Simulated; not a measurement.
# AlN: Zr on a Al site

What does Zr on a Al site do to the electrons of AlN (F-43m host)? The defect is relaxed in a supercell and its densities are compared with the perfect crystal's.

Method: DFT PBE, scalar-relativistic, plane waves, PAW.

**1. The structure to begin with**

Symmetry: F-43m, No. 216, cubic system. Conventional cell: a = 4.368 Å, b = 4.368 Å, c = 4.368 Å, α = 90.00°, β = 90.00°, γ = 90.00°. Al (site symmetry -43m) has 4 N at 1.89 Å in its first shell of neighbours. N (site symmetry -43m) has 4 Al at 1.89 Å in its first shell of neighbours.

As a file:

```cif
data_structure
_symmetry_space_group_name_H-M 'P 1'
_symmetry_Int_Tables_number 1
_cell_length_a 9.2659
_cell_length_b 9.2659
_cell_length_c 9.2659
_cell_angle_alpha 60.000
_cell_angle_beta 60.000
_cell_angle_gamma 60.000
_cell_volume 562.53
loop_
_atom_site_label
_atom_site_type_symbol
_atom_site_fract_x
_atom_site_fract_y
_atom_site_fract_z
_atom_site_occupancy
Al1 Al 0.00000 0.00000 0.00000 1
Al2 Al 0.00000 0.00000 0.33333 1
Al3 Al 0.00000 0.00000 0.66667 1
Al4 Al 0.00000 0.33333 0.00000 1
Al5 Al 0.00000 0.33333 0.33333 1
Al6 Al 0.00000 0.33333 0.66667 1
Al7 Al 0.00000 0.66667 0.00000 1
Al8 Al 0.00000 0.66667 0.33333 1
Al9 Al 0.00000 0.66667 0.66667 1
Al10 Al 0.33333 0.00000 0.00000 1
Al11 Al 0.33333 0.00000 0.33333 1
Al12 Al 0.33333 0.00000 0.66667 1
Al13 Al 0.33333 0.33333 0.00000 1
Al14 Al 0.33333 0.33333 0.33333 1
Al15 Al 0.33333 0.33333 0.66667 1
Al16 Al 0.33333 0.66667 0.00000 1
Al17 Al 0.33333 0.66667 0.33333 1
Al18 Al 0.33333 0.66667 0.66667 1
Al19 Al 0.66667 0.00000 0.00000 1
Al20 Al 0.66667 0.00000 0.33333 1
Al21 Al 0.66667 0.00000 0.66667 1
Al22 Al 0.66667 0.33333 0.00000 1
Al23 Al 0.66667 0.33333 0.33333 1
Al24 Al 0.66667 0.33333 0.66667 1
Al25 Al 0.66667 0.66667 0.00000 1
Al26 Al 0.66667 0.66667 0.33333 1
Al27 Al 0.66667 0.66667 0.66667 1
N1 N 0.25000 0.25000 0.25000 1
N2 N 0.25000 0.25000 0.58333 1
N3 N 0.25000 0.25000 0.91667 1
N4 N 0.25000 0.58333 0.25000 1
N5 N 0.25000 0.58333 0.58333 1
N6 N 0.25000 0.58333 0.91667 1
N7 N 0.25000 0.91667 0.25000 1
N8 N 0.25000 0.91667 0.58333 1
N9 N 0.25000 0.91667 0.91667 1
N10 N 0.58333 0.25000 0.25000 1
N11 N 0.58333 0.25000 0.58333 1
N12 N 0.58333 0.25000 0.91667 1
N13 N 0.58333 0.58333 0.25000 1
N14 N 0.58333 0.58333 0.58333 1
N15 N 0.58333 0.58333 0.91667 1
N16 N 0.58333 0.91667 0.25000 1
N17 N 0.58333 0.91667 0.58333 1
N18 N 0.58333 0.91667 0.91667 1
N19 N 0.91667 0.25000 0.25000 1
N20 N 0.91667 0.25000 0.58333 1
N21 N 0.91667 0.25000 0.91667 1
N22 N 0.91667 0.58333 0.25000 1
N23 N 0.91667 0.58333 0.58333 1
N24 N 0.91667 0.58333 0.91667 1
N25 N 0.91667 0.91667 0.25000 1
N26 N 0.91667 0.91667 0.58333 1
N27 N 0.91667 0.91667 0.91667 1
```

The runs take a perfect supercell of 54 atoms; the defect goes to fractional position (0.000, 0.000, 0.000).

**2. The perfect supercell**

input.yaml reads:

```yaml
crystal:
  lattice:
    - [0.0, 6.551981, 6.551981]
    - [6.551981, 0.0, 6.551981]
    - [6.551981, 6.551981, 0.0]
  atoms:
    - { symbol: Al, position: [0.0, 0.0, 0.0] }
    - { symbol: Al, position: [0.0, 0.0, 0.333333] }
    - { symbol: Al, position: [0.0, 0.0, 0.666667] }
    - { symbol: Al, position: [0.0, 0.333333, 0.0] }
    - { symbol: Al, position: [0.0, 0.333333, 0.333333] }
    - { symbol: Al, position: [0.0, 0.333333, 0.666667] }
    - { symbol: Al, position: [0.0, 0.666667, 0.0] }
    - { symbol: Al, position: [0.0, 0.666667, 0.333333] }
    - { symbol: Al, position: [0.0, 0.666667, 0.666667] }
    - { symbol: Al, position: [0.333333, 0.0, 0.0] }
    - { symbol: Al, position: [0.333333, 0.0, 0.333333] }
    - { symbol: Al, position: [0.333333, 0.0, 0.666667] }
    - { symbol: Al, position: [0.333333, 0.333333, 0.0] }
    - { symbol: Al, position: [0.333333, 0.333333, 0.333333] }
    - { symbol: Al, position: [0.333333, 0.333333, 0.666667] }
    - { symbol: Al, position: [0.333333, 0.666667, 0.0] }
    - { symbol: Al, position: [0.333333, 0.666667, 0.333333] }
    - { symbol: Al, position: [0.333333, 0.666667, 0.666667] }
    - { symbol: Al, position: [0.666667, 0.0, 0.0] }
    - { symbol: Al, position: [0.666667, 0.0, 0.333333] }
    - { symbol: Al, position: [0.666667, 0.0, 0.666667] }
    - { symbol: Al, position: [0.666667, 0.333333, 0.0] }
    - { symbol: Al, position: [0.666667, 0.333333, 0.333333] }
    - { symbol: Al, position: [0.666667, 0.333333, 0.666667] }
    - { symbol: Al, position: [0.666667, 0.666667, 0.0] }
    - { symbol: Al, position: [0.666667, 0.666667, 0.333333] }
    - { symbol: Al, position: [0.666667, 0.666667, 0.666667] }
    - { symbol: "N", position: [0.25, 0.25, 0.25] }
    - { symbol: "N", position: [0.25, 0.25, 0.583333] }
    - { symbol: "N", position: [0.25, 0.25, 0.916667] }
    - { symbol: "N", position: [0.25, 0.583333, 0.25] }
    - { symbol: "N", position: [0.25, 0.583333, 0.583333] }
    - { symbol: "N", position: [0.25, 0.583333, 0.916667] }
    - { symbol: "N", position: [0.25, 0.916667, 0.25] }
    - { symbol: "N", position: [0.25, 0.916667, 0.583333] }
    - { symbol: "N", position: [0.25, 0.916667, 0.916667] }
    - { symbol: "N", position: [0.583333, 0.25, 0.25] }
    - { symbol: "N", position: [0.583333, 0.25, 0.583333] }
    - { symbol: "N", position: [0.583333, 0.25, 0.916667] }
    - { symbol: "N", position: [0.583333, 0.583333, 0.25] }
    - { symbol: "N", position: [0.583333, 0.583333, 0.583333] }
    - { symbol: "N", position: [0.583333, 0.583333, 0.916667] }
    - { symbol: "N", position: [0.583333, 0.916667, 0.25] }
    - { symbol: "N", position: [0.583333, 0.916667, 0.583333] }
    - { symbol: "N", position: [0.583333, 0.916667, 0.916667] }
    - { symbol: "N", position: [0.916667, 0.25, 0.25] }
    - { symbol: "N", position: [0.916667, 0.25, 0.583333] }
    - { symbol: "N", position: [0.916667, 0.25, 0.916667] }
    - { symbol: "N", position: [0.916667, 0.583333, 0.25] }
    - { symbol: "N", position: [0.916667, 0.583333, 0.583333] }
    - { symbol: "N", position: [0.916667, 0.583333, 0.916667] }
    - { symbol: "N", position: [0.916667, 0.916667, 0.25] }
    - { symbol: "N", position: [0.916667, 0.916667, 0.583333] }
    - { symbol: "N", position: [0.916667, 0.916667, 0.916667] }
basis:
  ecutwfc: 420
  fft_grid_basis: typed
kpoints:
  mp_grid: { grid: [2, 2, 2] }
hamiltonian:
  xc: pbe
  pseudopotentials: { kind: paw }
scf:
  occupations: { method: gaussian, width: 0.05 }
output:
  forces: true
  stress: false
  eigenvalues: true
  bader: false
  write_density: true
  volumetric_format: npy
```

Started as:

```console
dft run input.yaml --threads 4 --pin off --max-ram 10240MiB --backend cpu --events-out ev --progress --plain --runs-dir out
```

The log of the run, cut to the lines that bear on the results:

```text
Warning: the atoms were moved onto the symmetric positions of the space group found under crystal.symmetry.tolerance 1.0e-5 (fractional; no operation is sought that the atoms, as they stand in a round, miss by more than twice it, and no atom is moved by as much as it), and the run uses [...]
Warning: RAYON_NUM_THREADS=4 ignored (pool sized by the plan → 4); use --threads N
[...]
Pseudopotentials: kind: paw
Pseudopotential: Al, paw, valence charge 3, recommended cutoff 420 eV (normal), Al.paw
Pseudopotential: N, paw, valence charge 5, recommended cutoff 420 eV (normal), N.paw
Functional definition: PBE
[...]
Crystal: 54 atoms, lattice volume = 562.533 Å³
Basis set: ecut = 420 eV, 10969 PW (Γ), exchange–correlation on 128×128×128 points (8 copies of the dense FFT grid, shifted against one another)
[...]
k-points: 3 of 8
[...]
SCF iter   1: F=—  HF=-24953.442006 eV  |F-HF|=—  |Δ(HF+E_count)|=         —  Δρ=7.39e-4  dr2=9.72e-4  ethr=1.77e-3  ⟨swp⟩=5.0  Hψ=1990  notcnv=0  defer=85
[...]
SCF iter   6: F=-24953.444190 eV  HF=-24953.444190 eV  |F-HF|=8.96e-9  |Δ(HF+E_count)|=   5.90e-8  Δρ=2.33e-6  dr2=1.89e-8  ethr=4.63e-11  ⟨swp⟩=7.7  Hψ=1372  notcnv=0
[...]
SCF converged after 6 iterations
Free energy (F): -24953.444190 eV
[...]
E sigma→0 (E₀):  -24953.444190 eV
Fermi energy:    8.634988 eV
[...]
--- Forces (eV/Å), atoms counted from 1 ---
  atom   1  Al    -0.00000000     0.00000000    -0.00000000
  atom   2  Al    -0.00000000     0.00000000    -0.00000000
  atom   3  Al    -0.00000000     0.00000000    -0.00000000
  atom   4  Al    -0.00000000     0.00000000    -0.00000000
  atom   5  Al    -0.00000000     0.00000000    -0.00000000
  atom   6  Al    -0.00000000     0.00000000    -0.00000000
  atom   7  Al    -0.00000000     0.00000000    -0.00000000
  atom   8  Al    -0.00000000     0.00000000     0.00000000
[...]
--- Band table (eV) ---
[...]
```

Run time: 3.2 s. Hardware: 4 threads of Intel Xeon Platinum 8259CL at 2.50GHz (Skylake/Cascade Lake), shared host; peak memory 1.6 GiB.

**3. Relaxing the defect cell**

Atoms within 3.2 Å of the site are nudged at random by about 0.03 Å, and the nearest get small starting moments, so that symmetry and spin can break.

input.yaml reads:

```yaml
crystal:
  lattice:
    - [0.0, 6.551981, 6.551981]
    - [6.551981, 0.0, 6.551981]
    - [6.551981, 6.551981, 0.0]
  atoms:
    - { symbol: Zr, position: [0.0032620423, -0.0050058468, 0.0011738971], spin: 0.5 }
    - { symbol: Al, position: [0.0017245559, -0.0044106473, 0.33896446] }
    - { symbol: Al, position: [0.0008241729, -0.0086113051, 0.6658684885] }
    - { symbol: Al, position: [0.0013914046, 0.3314003064, -0.0007302061] }
    - { symbol: Al, position: [0.0, 0.333333, 0.333333] }
    - { symbol: Al, position: [0.0067853107, 0.3253892065, 0.6674634775] }
    - { symbol: Al, position: [-0.0036077699, 0.6749210624, -0.0025569798] }
    - { symbol: Al, position: [0.0009244288, 0.6754772917, 0.3254492775] }
    - { symbol: Al, position: [0.0, 0.666667, 0.666667] }
    - { symbol: Al, position: [0.3263601784, 0.005238405, 0.0042478699] }
    - { symbol: Al, position: [0.333333, 0.0, 0.333333] }
    - { symbol: Al, position: [0.3335762632, 0.0028734287, 0.6691983513] }
    - { symbol: Al, position: [0.333333, 0.333333, 0.0] }
    - { symbol: Al, position: [0.333333, 0.333333, 0.333333] }
    - { symbol: Al, position: [0.333333, 0.333333, 0.666667] }
    - { symbol: Al, position: [0.3335206305, 0.6674754054, -0.0003363579] }
    - { symbol: Al, position: [0.333333, 0.666667, 0.333333] }
    - { symbol: Al, position: [0.333333, 0.666667, 0.666667] }
    - { symbol: Al, position: [0.6614275985, -0.0030781288, 0.0046762266] }
    - { symbol: Al, position: [0.6601451468, 0.0079908766, 0.3318329721] }
    - { symbol: Al, position: [0.666667, 0.0, 0.666667] }
    - { symbol: Al, position: [0.6720497065, 0.3296306818, 0.0037399997] }
    - { symbol: Al, position: [0.666667, 0.333333, 0.333333] }
    - { symbol: Al, position: [0.666667, 0.333333, 0.666667] }
    - { symbol: Al, position: [0.666667, 0.666667, 0.0] }
    - { symbol: Al, position: [0.666667, 0.666667, 0.333333] }
    - { symbol: Al, position: [0.666667, 0.666667, 0.666667] }
    - { symbol: "N", position: [0.25, 0.25, 0.25] }
    - { symbol: "N", position: [0.25, 0.25, 0.583333] }
    - { symbol: "N", position: [0.25, 0.25, 0.916667] }
    - { symbol: "N", position: [0.25, 0.583333, 0.25] }
    - { symbol: "N", position: [0.25, 0.583333, 0.583333] }
    - { symbol: "N", position: [0.25, 0.583333, 0.916667] }
    - { symbol: "N", position: [0.25, 0.916667, 0.25] }
    - { symbol: "N", position: [0.25, 0.916667, 0.583333] }
    - { symbol: "N", position: [0.2504372956, 0.913099165, 0.9195316453], spin: 0.5 }
    - { symbol: "N", position: [0.583333, 0.25, 0.25] }
    - { symbol: "N", position: [0.583333, 0.25, 0.583333] }
    - { symbol: "N", position: [0.583333, 0.25, 0.916667] }
    - { symbol: "N", position: [0.583333, 0.583333, 0.25] }
    - { symbol: "N", position: [0.583333, 0.583333, 0.583333] }
    - { symbol: "N", position: [0.583333, 0.583333, 0.916667] }
    - { symbol: "N", position: [0.583333, 0.916667, 0.25] }
    - { symbol: "N", position: [0.583333, 0.916667, 0.583333] }
    - { symbol: "N", position: [0.583333, 0.916667, 0.916667] }
    - { symbol: "N", position: [0.916667, 0.25, 0.25] }
    - { symbol: "N", position: [0.916667, 0.25, 0.583333] }
    - { symbol: "N", position: [0.9147793572, 0.2534668468, 0.9151940561], spin: 0.5 }
    - { symbol: "N", position: [0.916667, 0.583333, 0.25] }
    - { symbol: "N", position: [0.916667, 0.583333, 0.583333] }
    - { symbol: "N", position: [0.916667, 0.583333, 0.916667] }
    - { symbol: "N", position: [0.917096055, 0.9184225333, 0.2496245663], spin: 0.5 }
    - { symbol: "N", position: [0.916667, 0.916667, 0.583333] }
    - { symbol: "N", position: [0.9118296212, 0.9155144638, 0.9222167072], spin: 0.5 }
magnetization:
  spin_polarized: true
basis:
  ecutwfc: 420
  fft_grid_basis: typed
kpoints:
  mp_grid: { grid: [2, 2, 2] }
hamiltonian:
  xc: pbe
  pseudopotentials: { kind: paw }
scf:
  occupations: { method: gaussian, width: 0.05 }
output:
  forces: true
  stress: false
  eigenvalues: false
  bader: false
  write_density: false
  volumetric_format: npy
  populations: true
relax:
  adjacent_minimum: "off"
  max_steps: 30
  f_tol: 0.05
```

Started as:

```console
dft run input.yaml --threads 4 --pin off --max-ram 10240MiB --backend cpu --events-out ev --progress --plain --runs-dir out
```

The log of the run:

```text
settings of this run that can trade accuracy for cost: output.eigenvalues: false. Do not mix this run's numbers with those of runs without the same settings; the input reference describes each key
Warning: RAYON_NUM_THREADS=4 ignored (pool sized by the plan → 4); use --threads N
Engine: dft, x86_64-unknown-linux-gnu
[... 1 set-up line as earlier in the session ...]
Pseudopotential: Zr, paw, valence charge 12, recommended cutoff 420 eV (normal), Zr.paw
[... 3 set-up lines as earlier in the session ...]
  parameter kappa = 0.804
  parameter beta = 0.06672455060314922
  exchange = pbe_x(kappa = kappa, mu = beta*pi^2/3)
  correlation = pbe_c(beta = beta)
Crystal: 54 atoms, lattice volume = 562.533 Å³
Basis set: ecut = 420 eV, 10969 PW (Γ), exchange–correlation on 128×128×128 points (8 copies of the dense FFT grid, shifted against one another)
Bands: 168, of which v1, the nominal top of the filled ones, is band 113 counted from 1 (112 counted from 0)
Symmetry: 1 space group operations
Space group: P1 (ITA 1), of the structure as read, at distance tolerance 8.3e-5 Å
Magnetic group: BNS 1.1 (UNI 1), of the structure as read, at distance tolerance 8.3e-5 Å
k-points: 8
Non-local potential: Zr, projectors of the file, l = 0: 3, l = 1: 2, l = 2: 2, l = 3: 2
Non-local potential: Al, projectors of the file, l = 0: 2, l = 1: 2, l = 2: 1
Non-local potential: N, projectors of the file, l = 0: 2, l = 1: 2, l = 2: 1
PAW form: soft (Blöchl's): semilocal exchange-correlation on the pseudo side does not see the compensation charge
PAW one-centre angular grid: Zr, 590 points (default); XC on 64 Gauss nodes
PAW one-centre angular grid: Al, 110 points (default); XC on 64 Gauss nodes
PAW one-centre angular grid: N, 110 points (default); XC on 64 Gauss nodes
Initial density: superposition of atomic densities (chi_scale 0.1, normalization cell, long waves kept (reshape's long-wave potential 0.21 eV rms))
Starting moments: Σ|m| = 2.5 μB on 5 of 54 sites
Initial wavefunctions: pseudopotential atomic-orbital guess
Functional: x = pbe(κ = 0.804, μ = 0.2195149727645171), c = pbe(β = 0.06672455060314922)
SCF iter   1: F=—  HF=-28602.564233 eV  |F-HF|=—  |Δ(HF+E_count)|=         —  Δρ=6.75e-2 (↑6.41e-2 ↓6.75e-2)  dr2=1.22e2  dr2_m=4.60e-1  M=0.005 μB ∫|m|=0.477 μB  β_m=0.30  ethr=3.10e-3  ⟨swp⟩=5.4  Hψ=10556  notcnv=0  defer=474
Mixer restart at iter 1: flushing history
preconditioner: auto → Resta (q_TF=auto, 2.342 Å⁻¹)  ε∞=3.7  [insulator: Δε(μ)=0.160 eV  Ē_g=13.958 eV  σ=0.050 eV  W_gap=0.98  n_scr=112 (ndim 8)  ℏωp=23.1 eV  f_vac=0.000  D(μ)=0.37/eV (n_scr^D=0)  ε∞_Penn≈3.7]
spin=Collinear: Resta preconditioning applied to the charge; magnetization (m = ρ↑ − ρ↓) channel mixes plain (no charge-response kernel on spin).
SCF iter   2: F=—  HF=-28588.128528 eV  |F-HF|=—  |Δ(HF+E_count)|=    1.44e1  Δρ=3.52e-2 (↑3.10e-2 ↓3.52e-2)  dr2=3.19e1  dr2_m=2.53e-1  M=0.008 μB ∫|m|=0.353 μB  β_m=0.44  ethr=3.10e-3  ⟨swp⟩=3.0  Hψ=4933  notcnv=0  defer=808
SCF iter   3: F=—  HF=-28593.481532 eV  |F-HF|=—  |Δ(HF+E_count)|=    5.35e0  Δρ=1.50e-2 (↑1.33e-2 ↓1.50e-2)  dr2=3.39e0  dr2_m=4.64e-2  M=0.143 μB ∫|m|=0.208 μB  β_m=0.67  ethr=3.10e-3  ⟨swp⟩=3.0  Hψ=4621  notcnv=0  defer=808
SCF iter   4: F=—  HF=-28595.397436 eV  |F-HF|=—  |Δ(HF+E_count)|=    1.92e0  Δρ=2.75e-3 (↑2.75e-3 ↓2.63e-3)  dr2=1.43e-1  dr2_m=5.89e-4  M=0.162 μB ∫|m|=0.172 μB  β_m=0.83  ethr=1.51e-3  ⟨swp⟩=3.2  Hψ=4566  notcnv=0  defer=786
SCF iter   5: F=—  HF=-28595.401989 eV  |F-HF|=—  |Δ(HF+E_count)|=         —  Δρ=1.24e-3 (↑1.24e-3 ↓1.23e-3)  dr2=3.15e-2  dr2_m=3.57e-5  M=0.178 μB ∫|m|=0.189 μB  β_m=0.83  ethr=6.37e-5  ⟨swp⟩=2.1  Hψ=4626  notcnv=0  defer=786
Mixer restart at iter 5: flushing history
[... 124 lines left out ...]
    - { symbol: Al, position: [0.6665411513530813, 0.6666652906980485, 0.6669573590455985] }
    - { symbol: N, position: [0.24986437367844608, 0.24999218112051305, 0.2502911183394232] }
    - { symbol: N, position: [0.2499201413510367, 0.25004064179051777, 0.5836883295845026] }
    - { symbol: N, position: [0.24991243137188127, 0.25005043070030286, 0.9167831997506554] }
    - { symbol: N, position: [0.24992338499696293, 0.58339103026668, 0.2503389505218568] }
    - { symbol: N, position: [0.2493727081060203, 0.5834855148331543, 0.5837863840879591] }
    - { symbol: N, position: [0.24991486305156285, 0.5833981187383015, 0.9167807541546842] }
    - { symbol: N, position: [0.24991406410516298, 0.9164828795828937, 0.2503492961417725] }
    - { symbol: N, position: [0.2499113450603821, 0.9164818129559433, 0.583694565004082] }
    - { symbol: N, position: [0.2696558609078532, 0.9100695582677589, 0.9103563466694643] }
    - { symbol: N, position: [0.5832650961229096, 0.2500466236103179, 0.25034092199852814] }
    - { symbol: N, position: [0.583360870091749, 0.24950108109081442, 0.5837841685200007] }
    - { symbol: N, position: [0.5832583112651173, 0.25005466580227015, 0.9167816109494304] }
    - { symbol: N, position: [0.5833638856204253, 0.5834903926070596, 0.2497942841429346] }
    - { symbol: N, position: [0.5833600644473624, 0.5834891256357368, 0.5837854648512534] }
    - { symbol: N, position: [0.5836449449463649, 0.5837859488216927, 0.9165004136027796] }
    - { symbol: N, position: [0.5832538027084262, 0.9164861434149165, 0.25035007972263634] }
    - { symbol: N, position: [0.5836462671380107, 0.9162119523869885, 0.5840696176640263] }
    - { symbol: N, position: [0.5836386992957313, 0.9162220141730218, 0.9165095760094072] }
    - { symbol: N, position: [0.9163567505686407, 0.2500451473923531, 0.25034077115247044] }
    - { symbol: N, position: [0.9163544034725156, 0.2500446128286905, 0.5836883530703533] }
    - { symbol: N, position: [0.9099252579684398, 0.26981199517008614, 0.910346956369865] }
    - { symbol: N, position: [0.9163541933289665, 0.5833905760414089, 0.2503434270717383] }
    - { symbol: N, position: [0.9160862976413834, 0.5837775096927406, 0.584059900343114] }
    - { symbol: N, position: [0.9160771045402701, 0.5837908728046909, 0.9165015579760427] }
    - { symbol: N, position: [0.9099328212648964, 0.9100623693595614, 0.27007911199124546] }
    - { symbol: N, position: [0.9160768686940575, 0.9162109152262636, 0.5840749839751922] }
    - { symbol: N, position: [0.9099194288058892, 0.9100697428511646, 0.9103639489585115] }
--- Löwdin populations: 54 sites ---
  site symbol       q [e]    m [muB]
     0     Zr     10.8684     0.0718
     1     Al      1.9487     0.0075
     2     Al      1.9488     0.0075
     3     Al      1.9488     0.0075
     4     Al      1.9403     0.0052
     5     Al      1.9488     0.0075
     6     Al      1.9487     0.0075
     7     Al      1.9488     0.0075
     8     Al      1.9180    -0.0002
     9     Al      1.9487     0.0075
    10     Al      1.9403     0.0052
    11     Al      1.9488     0.0075
    12     Al      1.9403     0.0052
    13     Al      1.9403     0.0052
    14     Al      1.9327     0.0031
    15     Al      1.9488     0.0075
    16     Al      1.9327     0.0031
    17     Al      1.9327     0.0031
    18     Al      1.9488     0.0075
    19     Al      1.9488     0.0075
    20     Al      1.9180    -0.0002
    21     Al      1.9488     0.0075
    22     Al      1.9327     0.0031
    23     Al      1.9327     0.0031
    24     Al      1.9180    -0.0002
    25     Al      1.9327     0.0031
    26     Al      1.9180    -0.0002
    27      N      6.0140     0.0028
    28      N      6.0130    -0.0005
    29      N      6.0130    -0.0005
    30      N      6.0130    -0.0005
    31      N      6.0150     0.0012
    32      N      6.0130    -0.0005
    33      N      6.0130    -0.0005
    34      N      6.0130    -0.0005
    35      N      5.8989     0.0024
    36      N      6.0130    -0.0005
    37      N      6.0150     0.0012
    38      N      6.0130    -0.0005
    39      N      6.0150     0.0012
    40      N      6.0150     0.0012
    41      N      6.0270     0.0017
    42      N      6.0130    -0.0005
    43      N      6.0270     0.0017
    44      N      6.0270     0.0017
    45      N      6.0130    -0.0005
    46      N      6.0130    -0.0005
    47      N      5.8989     0.0024
    48      N      6.0130    -0.0005
    49      N      6.0270     0.0017
    50      N      6.0270     0.0016
    51      N      5.8989     0.0024
    52      N      6.0270     0.0016
    53      N      5.8989     0.0024
  spilling = 0.007686 (of n_electrons = 225.000000)
settings of this run that can trade accuracy for cost: output.eigenvalues: false. Do not mix this run's numbers with those of runs without the same settings; the input reference describes each key
```

It took 1.9 min on 4 threads of Intel Xeon Platinum 8259CL at 2.50GHz (Skylake/Cascade Lake), shared host; peak memory 2.9 GiB.

| step | energy from step 1 (eV) | largest force component (eV/Å) |
| --- | --- | --- |
| 1 | 0.000 | 3.573 |
| 2 | -1.804 | 0.927 |
| 3 | -1.993 | 0.052 |
| 4 | -1.994 | 0.002 |

(Part 1 of 3 ends here.)
